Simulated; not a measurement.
# Ionisation of F: one atom, several choices of functional

Aim: the ionisation energy of F ([He] 2s2 2p5) to F⁺ ([He] 2s2 2p4) for each choice of functional, and which comes nearest the tabulated value.

Method: non-relativistic Kohn-Sham, spin-polarised, spherical densities, point nucleus; open shells are filled with parallel spins first. Code: a radial shooting solver on a logarithmic mesh, Libxc functionals.

**1. The system**

| Quantity | Value |
| --- | --- |
| element | fluorine (Z = 9) |
| charge | 0 |
| electrons | 9 |
| configuration | [He] 2s2 2p5 |
| ion | F⁺, [He] 2s2 2p4 |
| choices | LDA (Slater exchange, Perdew-Wang correlation); Tao-Mo meta-GGA; exchange-only B88; TPSS; revTPSS; OLYP; PBE |

The outer shells:

F
```
[He] core
2s [↑↓]
2p [↑↓][↑↓][↑ ]
```

F⁺
```
[He] core
2s [↑↓]
2p [↑↓][↑ ][↑ ]
```

**2. LDA (Slater exchange, Perdew-Wang correlation): F**

The run's settings:

```text
Z 9
configuration [He] 2s2 2p5
relativity non-relativistic
functional lda,pw
spin polarised
nucleus point
```

**3. LDA (Slater exchange, Perdew-Wang correlation): F⁺**

The run's settings:

```text
Z 9
configuration [He] 2s2 2p4
relativity non-relativistic
functional lda,pw
spin polarised
nucleus point
```

**4. Tao-Mo meta-GGA: F**

The run's settings:

```text
Z 9
configuration [He] 2s2 2p5
relativity non-relativistic
functional tm,tm
spin polarised
nucleus point
```

**5. Tao-Mo meta-GGA: F⁺**

The run's settings:

```text
Z 9
configuration [He] 2s2 2p4
relativity non-relativistic
functional tm,tm
spin polarised
nucleus point
```

**6. exchange-only B88: F**

The run's settings:

```text
Z 9
configuration [He] 2s2 2p5
relativity non-relativistic
functional b88,
spin polarised
nucleus point
```

**7. exchange-only B88: F⁺**

The run's settings:

```text
Z 9
configuration [He] 2s2 2p4
relativity non-relativistic
functional b88,
spin polarised
nucleus point
```

**8. TPSS: F**

The run's settings:

```text
Z 9
configuration [He] 2s2 2p5
relativity non-relativistic
functional tpss,tpss
spin polarised
nucleus point
```

**9. TPSS: F⁺**

The run's settings:

```text
Z 9
configuration [He] 2s2 2p4
relativity non-relativistic
functional tpss,tpss
spin polarised
nucleus point
```

**10. revTPSS: F**

The run's settings:

```text
Z 9
configuration [He] 2s2 2p5
relativity non-relativistic
functional revtpss,revtpss
spin polarised
nucleus point
```

**11. revTPSS: F⁺**

The run's settings:

```text
Z 9
configuration [He] 2s2 2p4
relativity non-relativistic
functional revtpss,revtpss
spin polarised
nucleus point
```

**12. OLYP: F**

The run's settings:

```text
Z 9
configuration [He] 2s2 2p5
relativity non-relativistic
functional optx,lyp
spin polarised
nucleus point
```

**13. OLYP: F⁺**

The run's settings:

```text
Z 9
configuration [He] 2s2 2p4
relativity non-relativistic
functional optx,lyp
spin polarised
nucleus point
```

**14. PBE: F**

The run's settings:

```text
Z 9
configuration [He] 2s2 2p5
relativity non-relativistic
functional pbe,pbe
spin polarised
nucleus point
```

**15. PBE: F⁺**

The run's settings:

```text
Z 9
configuration [He] 2s2 2p4
relativity non-relativistic
functional pbe,pbe
spin polarised
nucleus point
```

Q: Predict the outcome of this session. Wanted: for each run, functional; E(F); Δ-SCF; −ε(HOMO); <r> HOMO; error.

The runs gave:

| functional | E(F) (hartree) | Δ-SCF (eV) | −ε(HOMO) (eV) | <r> HOMO (bohr) | error (eV) |
| --- | --- | --- | --- | --- | --- |
| LDA (Slater exchange, Perdew-Wang correlation) | -99.11120 | 18.060 | 10.446 | 1.127 | +0.64 |
| Tao-Mo meta-GGA | -99.70883 | 17.646 | 10.088 | 1.127 | +0.22 |
| exchange-only B88 | -99.43264 | 16.646 | 9.182 | 1.139 | -0.78 |
| TPSS | -99.76026 | 17.791 | 10.242 | 1.126 | +0.37 |
| revTPSS | -99.71771 | 17.709 | 10.182 | 1.127 | +0.29 |
| OLYP | -99.74021 | 17.618 | 10.072 | 1.134 | +0.20 |
| PBE | -99.66566 | 17.846 | 10.235 | 1.127 | +0.42 |

**Reading.** The NIST Atomic Spectra Database lists 17.423 eV (measured). The smallest miss is that of OLYP (+0.20 eV), the largest that of exchange-only B88 (-0.78 eV). The ionisation energies span 1.41 eV, the total energies of F 17.7 eV: most of the change in the total cancels in the difference. Open shells are spherical and high-spin; term and fine-structure splittings are not resolved.

**Sources of the measured values.**

From NIST Atomic Spectra Database: ionisation energy of F 17.4228 eV.

Cost: 14 timed runs behind this took 0.1 to 0.22 s of wall time each (median 0.12 s), on one thread (processor not recorded).
